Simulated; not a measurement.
# SiGeHO (quartet): PBE, r2SCAN, PBE0, B3LYP, wB97M-V, B2PLYP over vertical spin and charge gaps, cc-pVTZ, part 2 of 3

Gaussian basis; cc-pVTZ, all electrons in the functionals, frozen cores in the correlation of double hybrids and RPA.

**16. PBE0, charge 1, quintet**

The input, in.yaml:

```yaml
crystal:
  periodic: [false, false, false]
  atoms:
    - {symbol: Ge, position_ang: [0.000000, 0.004847, 1.021232]}
    - {symbol: O, position_ang: [0.000000, -0.359730, -0.718378]}
    - {symbol: Si, position_ang: [0.000000, 0.137734, -2.282184]}
    - {symbol: H, position_ang: [0.000000, 1.522968, 1.396565]}
basis:
  gaussian: {orbitals: cc-pVTZ}
total_charge: 1
magnetization: {spin_polarized: true, initial_magnetization: 4}
hamiltonian: {xc: {name: PBE0}}
output: {forces: true, orbitals: {seedname: orbitals}}
```

The run is started by

```
$ dft run in.yaml --threads 2 --pin off --events-out ev --progress --plain --max-ram 24576MiB --backend cuda --devices 0, --max-vram 18GiB
```

Standard output (excerpt; [...] marks lines left out):

```text
Functional definition: PBE0
  name "PBE0"
  cite "Adamo & Barone, J. Chem. Phys. 110, 6158 (1999) doi:10.1063/1.478522"
  cite "Perdew, Burke & Ernzerhof, Phys. Rev. Lett. 77, 3865 (1996) doi:10.1103/PhysRevLett.77.3865"
  parent pbe
[...]
925 factors; their error is unknown
[...]
mean field -66435.26946039 eV, -2441.4511212262 hartree, gradient 2.5e-5 eV, S^2 6.017603; 1 other end points of the search recorded, 0 dependent functions left out
[...]
Total energy: -66435.26949111 eV, -2441.4511223551 hartree
Atom 0 at     0.000000     0.004847     1.021232 Å, force    -0.000000    -0.451959    -0.395273 eV/Å
Atom 1 at     0.000000    -0.359730    -0.718378 Å, force     0.000000     0.447333    -0.127538 eV/Å
Atom 2 at     0.000000     0.137734    -2.282184 Å, force    -0.000000    -0.234255     0.544943 eV/Å
Atom 3 at     0.000000     1.522968     1.396565 Å, force     0.000000     0.238881    -0.022132 eV/Å
Dipole moment:     0.000000     0.276103    -0.357005 e Å
```

Wall time 6.5 s (1 × H100 (card shared with other runs) with 2 threads of AMD EPYC 7R13, shared host); peak host memory 0.79 GiB.

From the report: ⟨S²⟩ of the determinant 6.018 (pure quintet: 6.00).

From charge 0, quartet: +10.271 eV.

**17. B3LYP, charge 0, quartet**

Changes to in.yaml since step 16:

```diff
@@ -9,5 +9,3 @@
   gaussian: {orbitals: cc-pVTZ}
-total_charge: 1
-magnetization: {spin_polarized: true, initial_magnetization: 4}
-hamiltonian: {xc: {name: PBE0}}
-output: {forces: true, orbitals: {seedname: orbitals}}
+magnetization: {spin_polarized: true, initial_magnetization: 3}
+hamiltonian: {xc: {name: B3LYP}}
```

The command is unchanged.

Standard output (excerpt; [...] marks lines left out):

```text
Functional definition: B3LYP
  name "B3LYP"
  cite "Stephens, Devlin, Chabalowski & Frisch, J. Phys. Chem. 98, 11623 (1994) doi:10.1021/j100096a001"
  cite "Becke, Phys. Rev. A 38, 3098 (1988) doi:10.1103/PhysRevA.38.3098"
  cite "Lee, Yang & Parr, Phys. Rev. B 37, 785 (1988) doi:10.1103/PhysRevB.37.785"
  cite "Vosko, Wilk & Nusair, Can. J. Phys. 58, 1200 (1980) doi:10.1139/p80-159"
[...]
925 factors; their error is unknown
[...]
mean field -66459.98499389 eV, -2442.3594003297 hartree, gradient 6.5e-6 eV, S^2 3.758033; 4 other end points of the search recorded, 0 dependent functions left out
reference -66459.98520471 eV, -2442.3594080773 hartree; 29, 26 occupied and 92, 95 virtual orbitals, 925 factors
Total energy: -66459.98520471 eV, -2442.3594080773 hartree
```

Run time: 4.6 s. Hardware: 1 × H100 (card shared with other runs) with 2 threads of AMD EPYC 7R13, shared host; peak host memory 0.81 GiB.

From the report: ⟨S²⟩ of the determinant 3.758 (pure quartet: 3.75).

**18. B3LYP, charge 0, doublet**

Changes to in.yaml since step 17:

```diff
@@ -9,3 +9,3 @@
   gaussian: {orbitals: cc-pVTZ}
-magnetization: {spin_polarized: true, initial_magnetization: 3}
+magnetization: {spin_polarized: true, initial_magnetization: 1}
 hamiltonian: {xc: {name: B3LYP}}
```

Launched as before.

Standard output (excerpt; [...] marks lines left out):

```text
Functional definition: B3LYP
  name "B3LYP"
  cite "Stephens, Devlin, Chabalowski & Frisch, J. Phys. Chem. 98, 11623 (1994) doi:10.1021/j100096a001"
  cite "Becke, Phys. Rev. A 38, 3098 (1988) doi:10.1103/PhysRevA.38.3098"
  cite "Lee, Yang & Parr, Phys. Rev. B 37, 785 (1988) doi:10.1103/PhysRevB.37.785"
  cite "Vosko, Wilk & Nusair, Can. J. Phys. 58, 1200 (1980) doi:10.1139/p80-159"
[...]
925 factors; their error is unknown
[...]
mean field -66461.65895856 eV, -2442.4209173966 hartree, gradient 3.3e-6 eV, S^2 0.755757; 5 other end points of the search recorded, 0 dependent functions left out
reference -66461.65917592 eV, -2442.4209253845 hartree; 28, 27 occupied and 93, 94 virtual orbitals, 925 factors
Total energy: -66461.65917592 eV, -2442.4209253845 hartree
```

Wall time 15 s (1 × H100 (card shared with other runs) with 2 threads of AMD EPYC 7R13, shared host); peak host memory 0.79 GiB.

From the report: ⟨S²⟩ of the determinant 0.756 (pure doublet: 0.75).

From charge 0, quartet: -1.674 eV.

**19. B3LYP, charge 0, sextet**

Changes to in.yaml since step 18:

```diff
@@ -9,3 +9,3 @@
   gaussian: {orbitals: cc-pVTZ}
-magnetization: {spin_polarized: true, initial_magnetization: 1}
+magnetization: {spin_polarized: true, initial_magnetization: 5}
 hamiltonian: {xc: {name: B3LYP}}
```

The command is unchanged.

Standard output (excerpt; [...] marks lines left out):

```text
Functional definition: B3LYP
  name "B3LYP"
  cite "Stephens, Devlin, Chabalowski & Frisch, J. Phys. Chem. 98, 11623 (1994) doi:10.1021/j100096a001"
  cite "Becke, Phys. Rev. A 38, 3098 (1988) doi:10.1103/PhysRevA.38.3098"
  cite "Lee, Yang & Parr, Phys. Rev. B 37, 785 (1988) doi:10.1103/PhysRevB.37.785"
  cite "Vosko, Wilk & Nusair, Can. J. Phys. 58, 1200 (1980) doi:10.1139/p80-159"
[...]
925 factors; their error is unknown
[...]
mean field -66456.04232357 eV, -2442.2145098680 hartree, gradient 7.4e-5 eV, S^2 8.755910; 0 other end points of the search recorded, 0 dependent functions left out
reference -66456.04253389 eV, -2442.2145175970 hartree; 30, 25 occupied and 91, 96 virtual orbitals, 925 factors
Total energy: -66456.04253389 eV, -2442.2145175970 hartree
```

Wall time 6.5 s (1 × H100 (card shared with other runs) with 2 threads of AMD EPYC 7R13, shared host); peak host memory 0.78 GiB.

From the report: ⟨S²⟩ of the determinant 8.756 (pure sextet: 8.75).

From charge 0, quartet: +3.943 eV.

**20. B3LYP, charge 1, triplet**

Changes to in.yaml since step 19:

```diff
@@ -9,3 +9,4 @@
   gaussian: {orbitals: cc-pVTZ}
-magnetization: {spin_polarized: true, initial_magnetization: 5}
+total_charge: 1
+magnetization: {spin_polarized: true, initial_magnetization: 2}
 hamiltonian: {xc: {name: B3LYP}}
```

The command is unchanged.

Standard output (excerpt; [...] marks lines left out):

```text
Functional definition: B3LYP
  name "B3LYP"
  cite "Stephens, Devlin, Chabalowski & Frisch, J. Phys. Chem. 98, 11623 (1994) doi:10.1021/j100096a001"
  cite "Becke, Phys. Rev. A 38, 3098 (1988) doi:10.1103/PhysRevA.38.3098"
  cite "Lee, Yang & Parr, Phys. Rev. B 37, 785 (1988) doi:10.1103/PhysRevB.37.785"
  cite "Vosko, Wilk & Nusair, Can. J. Phys. 58, 1200 (1980) doi:10.1139/p80-159"
[...]
925 factors; their error is unknown
[...]
mean field -66453.75065993 eV, -2442.1302927824 hartree, gradient 1.3e-5 eV, S^2 2.008017; 4 other end points of the search recorded, 0 dependent functions left out
reference -66453.75088892 eV, -2442.1303011975 hartree; 28, 26 occupied and 93, 95 virtual orbitals, 925 factors
Total energy: -66453.75088892 eV, -2442.1303011975 hartree
```

It took 14 s on 1 × H100 (card shared with other runs) with 2 threads of AMD EPYC 7R13, shared host; peak host memory 0.78 GiB.

From the report: ⟨S²⟩ of the determinant 2.008 (pure triplet: 2.00).

From charge 0, quartet: +6.234 eV.

**21. B3LYP, charge 1, quintet**

Changes to in.yaml since step 20:

```diff
@@ -10,3 +10,3 @@
 total_charge: 1
-magnetization: {spin_polarized: true, initial_magnetization: 2}
+magnetization: {spin_polarized: true, initial_magnetization: 4}
 hamiltonian: {xc: {name: B3LYP}}
```

The command is unchanged.

Standard output (excerpt; [...] marks lines left out):

```text
Functional definition: B3LYP
  name "B3LYP"
  cite "Stephens, Devlin, Chabalowski & Frisch, J. Phys. Chem. 98, 11623 (1994) doi:10.1021/j100096a001"
  cite "Becke, Phys. Rev. A 38, 3098 (1988) doi:10.1103/PhysRevA.38.3098"
  cite "Lee, Yang & Parr, Phys. Rev. B 37, 785 (1988) doi:10.1103/PhysRevB.37.785"
  cite "Vosko, Wilk & Nusair, Can. J. Phys. 58, 1200 (1980) doi:10.1139/p80-159"
[...]
925 factors; their error is unknown
[...]
mean field -66449.53353928 eV, -2441.9753164568 hartree, gradient 1.6e-5 eV, S^2 6.012068; 4 other end points of the search recorded, 0 dependent functions left out
reference -66449.53376182 eV, -2441.9753246351 hartree; 29, 25 occupied and 92, 96 virtual orbitals, 925 factors
Total energy: -66449.53376182 eV, -2441.9753246351 hartree
```

Run time: 8.5 s. Hardware: 1 × H100 (card shared with other runs) with 2 threads of AMD EPYC 7R13, shared host; peak host memory 0.79 GiB.

From the report: ⟨S²⟩ of the determinant 6.012 (pure quintet: 6.00).

From charge 0, quartet: +10.451 eV.

**22. wB97M-V, charge 0, quartet**

Changes to in.yaml since step 21:

```diff
@@ -9,4 +9,4 @@
   gaussian: {orbitals: cc-pVTZ}
-total_charge: 1
-magnetization: {spin_polarized: true, initial_magnetization: 4}
-hamiltonian: {xc: {name: B3LYP}}
+magnetization: {spin_polarized: true, initial_magnetization: 3}
+hamiltonian: {xc: {name: wB97M-V}}
+output: {orbitals: {seedname: orbitals}}
```

The command is unchanged.

Standard output (excerpt; [...] marks lines left out):

```text
Functional definition: wB97M-V
  name "wB97M-V"
  cite "Mardirossian & Head-Gordon, J. Chem. Phys. 144, 214110 (2016) doi:10.1063/1.4952647"
  cite "Becke, J. Chem. Phys. 107, 8554 (1997) doi:10.1063/1.475007"
  cite "Vydrov & Van Voorhis, J. Chem. Phys. 133, 244103 (2010) doi:10.1063/1.3521275"
  # Of w^i u^j: cxij and so on, Table III.
[...]
  gx(w, u) = 1 - cx + cx01*u + cx10*w
[...]
      + integral(e_c_pw_mod_opposite_spin*gos(b97_w_opposite, b97_u_opposite)) + vv10(b, c)
918 factors; their error is unknown
170 factors; integrals over basis functions are off by at most 1.1e-4 eV
[...]
mean field -66453.99043523 eV, -2442.1391043621 hartree, gradient 4.1e-6 eV, S^2 3.755255; 1 other end points of the search recorded, 0 dependent functions left out
reference -66453.99047236 eV, -2442.1391057268 hartree; 29, 26 occupied and 92, 95 virtual orbitals, 918 factors
Total energy: -66453.99047236 eV, -2442.1391057268 hartree
```

It took 6.5 s on 1 × H100 (card shared with other runs) with 2 threads of AMD EPYC 7R13, shared host; peak host memory 0.9 GiB.

From the report: ⟨S²⟩ of the determinant 3.755 (pure quartet: 3.75).

**23. wB97M-V, charge 0, doublet**

Changes to in.yaml since step 22:

```diff
@@ -9,3 +9,3 @@
   gaussian: {orbitals: cc-pVTZ}
-magnetization: {spin_polarized: true, initial_magnetization: 3}
+magnetization: {spin_polarized: true, initial_magnetization: 1}
 hamiltonian: {xc: {name: wB97M-V}}
```

The command is unchanged.

Standard output (excerpt; [...] marks lines left out):

```text
Functional definition: wB97M-V
  name "wB97M-V"
  cite "Mardirossian & Head-Gordon, J. Chem. Phys. 144, 214110 (2016) doi:10.1063/1.4952647"
  cite "Becke, J. Chem. Phys. 107, 8554 (1997) doi:10.1063/1.475007"
  cite "Vydrov & Van Voorhis, J. Chem. Phys. 133, 244103 (2010) doi:10.1063/1.3521275"
  # Of w^i u^j: cxij and so on, Table III.
[...]
  gx(w, u) = 1 - cx + cx01*u + cx10*w
[...]
      + integral(e_c_pw_mod_opposite_spin*gos(b97_w_opposite, b97_u_opposite)) + vv10(b, c)
918 factors; their error is unknown
170 factors; integrals over basis functions are off by at most 1.1e-4 eV
[...]
mean field -66455.60065708 eV, -2442.1982789239 hartree, gradient 6.8e-6 eV, S^2 0.752645; 5 other end points of the search recorded, 0 dependent functions left out
reference -66455.60069509 eV, -2442.1982803204 hartree; 28, 27 occupied and 93, 94 virtual orbitals, 918 factors
Total energy: -66455.60069509 eV, -2442.1982803204 hartree
```

Wall time 20 s (1 × H100 (card shared with other runs) with 2 threads of AMD EPYC 7R13, shared host); peak host memory 0.9 GiB.

From the report: ⟨S²⟩ of the determinant 0.753 (pure doublet: 0.75).

From charge 0, quartet: -1.610 eV.

**24. wB97M-V, charge 0, sextet**

Changes to in.yaml since step 23:

```diff
@@ -9,3 +9,3 @@
   gaussian: {orbitals: cc-pVTZ}
-magnetization: {spin_polarized: true, initial_magnetization: 1}
+magnetization: {spin_polarized: true, initial_magnetization: 5}
 hamiltonian: {xc: {name: wB97M-V}}
```

The command is unchanged.

Standard output (excerpt; [...] marks lines left out):

```text
Functional definition: wB97M-V
  name "wB97M-V"
  cite "Mardirossian & Head-Gordon, J. Chem. Phys. 144, 214110 (2016) doi:10.1063/1.4952647"
  cite "Becke, J. Chem. Phys. 107, 8554 (1997) doi:10.1063/1.475007"
  cite "Vydrov & Van Voorhis, J. Chem. Phys. 133, 244103 (2010) doi:10.1063/1.3521275"
  # Of w^i u^j: cxij and so on, Table III.
[...]
  gx(w, u) = 1 - cx + cx01*u + cx10*w
[...]
      + integral(e_c_pw_mod_opposite_spin*gos(b97_w_opposite, b97_u_opposite)) + vv10(b, c)
918 factors; their error is unknown
170 factors; integrals over basis functions are off by at most 1.1e-4 eV
[...]
mean field -66449.90989193 eV, -2441.9891471618 hartree, gradient 7.5e-5 eV, S^2 8.755230; 0 other end points of the search recorded, 0 dependent functions left out
reference -66449.90992762 eV, -2441.9891484732 hartree; 30, 25 occupied and 91, 96 virtual orbitals, 918 factors
Total energy: -66449.90992762 eV, -2441.9891484732 hartree
```

Wall time 9.5 s (1 × H100 (card shared with other runs) with 2 threads of AMD EPYC 7R13, shared host); peak host memory 0.87 GiB.

From the report: ⟨S²⟩ of the determinant 8.755 (pure sextet: 8.75).

From charge 0, quartet: +4.081 eV.

**25. wB97M-V, charge 1, triplet**

Changes to in.yaml since step 24:

```diff
@@ -9,4 +9,5 @@
   gaussian: {orbitals: cc-pVTZ}
-magnetization: {spin_polarized: true, initial_magnetization: 5}
+total_charge: 1
+magnetization: {spin_polarized: true, initial_magnetization: 2}
 hamiltonian: {xc: {name: wB97M-V}}
-output: {orbitals: {seedname: orbitals}}
+output: {forces: true, orbitals: {seedname: orbitals}}
```

The command is unchanged.

Standard output:

```text
Functional definition: wB97M-V
  name "wB97M-V"
  cite "Mardirossian & Head-Gordon, J. Chem. Phys. 144, 214110 (2016) doi:10.1063/1.4952647"
  cite "Becke, J. Chem. Phys. 107, 8554 (1997) doi:10.1063/1.475007"
  cite "Vydrov & Van Voorhis, J. Chem. Phys. 133, 244103 (2010) doi:10.1063/1.3521275"
  # Of w^i u^j: cxij and so on, Table III.
  parameter omega = 0.3/bohr
  parameter cx = 0.15
  parameter cx01 = 1.007
  parameter cx10 = 0.259
  parameter css00 = 0.443
  parameter css04 = -1.437
  parameter css10 = -4.535
  parameter css20 = -3.390
  parameter css43 = 4.278
  parameter cos00 = 1.000
  parameter cos10 = 1.358
  parameter cos20 = 2.924
  parameter cos21 = -8.812
  parameter cos60 = -1.390
  parameter cos61 = 9.142
  parameter b = 6.0
  parameter c = 0.01
  gx(w, u) = 1 - cx + cx01*u + cx10*w
  gss(w, u) = css00 + css04*u^4 + css10*w + css20*w^2 + css43*w^4*u^3
  gos(w, u) = cos00 + cos10*w + (cos20 + cos21*u)*w^2 + (cos60 + cos61*u)*w^6
  exchange = spin_sum(e_x_unif_sr(omega)*gx(b97_w, b97_u_x)) + cx*exact_x_sr(omega) + exact_x_lr(omega)
  correlation = spin_sum(e_c_pw_mod_same_spin*gss(b97_w, b97_u_same))
      + integral(e_c_pw_mod_opposite_spin*gos(b97_w_opposite, b97_u_opposite)) + vv10(b, c)
918 factors; their error is unknown
170 factors; integrals over basis functions are off by at most 1.1e-4 eV
mean field evaluation 1: about -66431.8591 eV, gradient 6.8e1 eV
mean field evaluation 2: about -66362.4249 eV, gradient 1.3e2 eV
mean field evaluation 4: about -66447.6716 eV, gradient 3.1e0 eV
mean field evaluation 8: about -66447.7410 eV, gradient 1.8e-1 eV
mean field evaluation 16: about -66447.8790 eV, gradient 1.4e-3 eV
mean field evaluation 32: about -66447.8790 eV, gradient 2.0e-5 eV
mean field -66447.87902511 eV, -2441.9145141826 hartree, gradient 2.0e-5 eV, S^2 2.006287; 3 other end points of the search recorded, 0 dependent functions left out
the calculation of the forces begins
reference -66447.87906653 eV, -2441.9145157050 hartree; 28, 26 occupied and 93, 95 virtual orbitals, 918 factors
Total energy: -66447.87906653 eV, -2441.9145157050 hartree
Atom 0 at     0.000000     0.004847     1.021232 Å, force    -0.000000     0.020668     1.649112 eV/Å
Atom 1 at     0.000000    -0.359730    -0.718378 Å, force     0.000000     1.074458    -3.706162 eV/Å
Atom 2 at     0.000000     0.137734    -2.282184 Å, force     0.000000    -0.991528     2.242669 eV/Å
Atom 3 at     0.000000     1.522968     1.396565 Å, force    -0.000000    -0.103598    -0.185619 eV/Å
Dipole moment:     0.000000     0.249355    -1.077354 e Å
```

Run time: 19 s. Hardware: 1 × H100 (card shared with other runs) with 2 threads of AMD EPYC 7R13, shared host; peak host memory 0.88 GiB.

From the report: ⟨S²⟩ of the determinant 2.006 (pure triplet: 2.00).

From charge 0, quartet: +6.111 eV.

**26. wB97M-V, charge 1, quintet**

Changes to in.yaml since step 25:

```diff
@@ -10,3 +10,3 @@
 total_charge: 1
-magnetization: {spin_polarized: true, initial_magnetization: 2}
+magnetization: {spin_polarized: true, initial_magnetization: 4}
 hamiltonian: {xc: {name: wB97M-V}}
```

Launched as before.

Standard output:

```text
Functional definition: wB97M-V
  name "wB97M-V"
  cite "Mardirossian & Head-Gordon, J. Chem. Phys. 144, 214110 (2016) doi:10.1063/1.4952647"
  cite "Becke, J. Chem. Phys. 107, 8554 (1997) doi:10.1063/1.475007"
  cite "Vydrov & Van Voorhis, J. Chem. Phys. 133, 244103 (2010) doi:10.1063/1.3521275"
  # Of w^i u^j: cxij and so on, Table III.
  parameter omega = 0.3/bohr
  parameter cx = 0.15
  parameter cx01 = 1.007
  parameter cx10 = 0.259
  parameter css00 = 0.443
  parameter css04 = -1.437
  parameter css10 = -4.535
  parameter css20 = -3.390
  parameter css43 = 4.278
  parameter cos00 = 1.000
  parameter cos10 = 1.358
  parameter cos20 = 2.924
  parameter cos21 = -8.812
  parameter cos60 = -1.390
  parameter cos61 = 9.142
  parameter b = 6.0
  parameter c = 0.01
  gx(w, u) = 1 - cx + cx01*u + cx10*w
  gss(w, u) = css00 + css04*u^4 + css10*w + css20*w^2 + css43*w^4*u^3
  gos(w, u) = cos00 + cos10*w + (cos20 + cos21*u)*w^2 + (cos60 + cos61*u)*w^6
  exchange = spin_sum(e_x_unif_sr(omega)*gx(b97_w, b97_u_x)) + cx*exact_x_sr(omega) + exact_x_lr(omega)
  correlation = spin_sum(e_c_pw_mod_same_spin*gss(b97_w, b97_u_same))
      + integral(e_c_pw_mod_opposite_spin*gos(b97_w_opposite, b97_u_opposite)) + vv10(b, c)
918 factors; their error is unknown
170 factors; integrals over basis functions are off by at most 1.1e-4 eV
mean field evaluation 1: about -66427.3471 eV, gradient 6.6e1 eV
mean field evaluation 2: about -66361.0207 eV, gradient 1.3e2 eV
mean field evaluation 4: about -66442.9394 eV, gradient 3.7e0 eV
mean field evaluation 8: about -66443.0932 eV, gradient 4.2e-1 eV
mean field evaluation 16: about -66443.2642 eV, gradient 4.7e-3 eV
mean field evaluation 32: about -66442.9439 eV, gradient 3.3e0 eV
mean field -66443.26415112 eV, -2441.7449206916 hartree, gradient 2.7e-5 eV, S^2 6.018932; 3 other end points of the search recorded, 0 dependent functions left out
the calculation of the forces begins
reference -66443.26419019 eV, -2441.7449221276 hartree; 29, 25 occupied and 92, 96 virtual orbitals, 918 factors
Total energy: -66443.26419019 eV, -2441.7449221276 hartree
Atom 0 at     0.000000     0.004847     1.021232 Å, force    -0.000000    -0.224049     0.183047 eV/Å
Atom 1 at     0.000000    -0.359730    -0.718378 Å, force    -0.000000     0.450765    -1.031182 eV/Å
Atom 2 at     0.000000     0.137734    -2.282184 Å, force     0.000000    -0.334936     0.938917 eV/Å
Atom 3 at     0.000000     1.522968     1.396565 Å, force    -0.000000     0.108219    -0.090782 eV/Å
Dipole moment:     0.000000     0.275812    -0.581181 e Å
```

Run time: 16 s. Hardware: 1 × H100 (card shared with other runs) with 2 threads of AMD EPYC 7R13, shared host; peak host memory 0.9 GiB.

From the report: ⟨S²⟩ of the determinant 6.019 (pure quintet: 6.00).

From charge 0, quartet: +10.726 eV.

**27. B2PLYP, charge 0, quartet**

Changes to in.yaml since step 26:

```diff
@@ -9,5 +9,4 @@
   gaussian: {orbitals: cc-pVTZ}
-total_charge: 1
-magnetization: {spin_polarized: true, initial_magnetization: 4}
-hamiltonian: {xc: {name: wB97M-V}}
-output: {forces: true, orbitals: {seedname: orbitals}}
+magnetization: {spin_polarized: true, initial_magnetization: 3}
+hamiltonian: {xc: {name: B2PLYP}}
+correlation: {electrons: outside_noble_gas}
```

Launched as before.

Standard output (excerpt; [...] marks lines left out):

```text
Functional definition: B2PLYP
  name "B2PLYP"
  cite "Grimme, J. Chem. Phys. 124, 034108 (2006) doi:10.1063/1.2148954"
  cite "Becke, Phys. Rev. A 38, 3098 (1988) doi:10.1103/PhysRevA.38.3098"
  cite "Lee, Yang & Parr, Phys. Rev. B 37, 785 (1988) doi:10.1103/PhysRevB.37.785"
[...]
751 factors; integrals over basis functions are off by at most 1.1e-3 eV
[...]
mean field -66438.96910147 eV, -2441.5870805282 hartree, gradient 3.2e-6 eV, S^2 3.765974; 2 other end points of the search recorded, 0 dependent functions left out
20 core orbitals not correlated: weight in the atoms' cores, before any rotation towards them, 0.989 or more for the frozen orbitals, at most 0.010 for the correlated occupied ones
reference -66438.96923516 eV, -2441.5870854414 hartree; 9, 6 occupied and 92, 95 virtual orbitals, 751 factors
second order -13.14621549 eV of doubles, -0.00000000 eV of singles
Total energy: -66442.51871334 eV, -2441.7175263587 hartree
```

Wall time 8 s (1 × H100 (card shared with other runs) with 2 threads of AMD EPYC 7R13, shared host); peak host memory 0.8 GiB.

From the report: ⟨S²⟩ of the determinant 3.766 (pure quartet: 3.75).

(Part 2 of 3 ends here.)
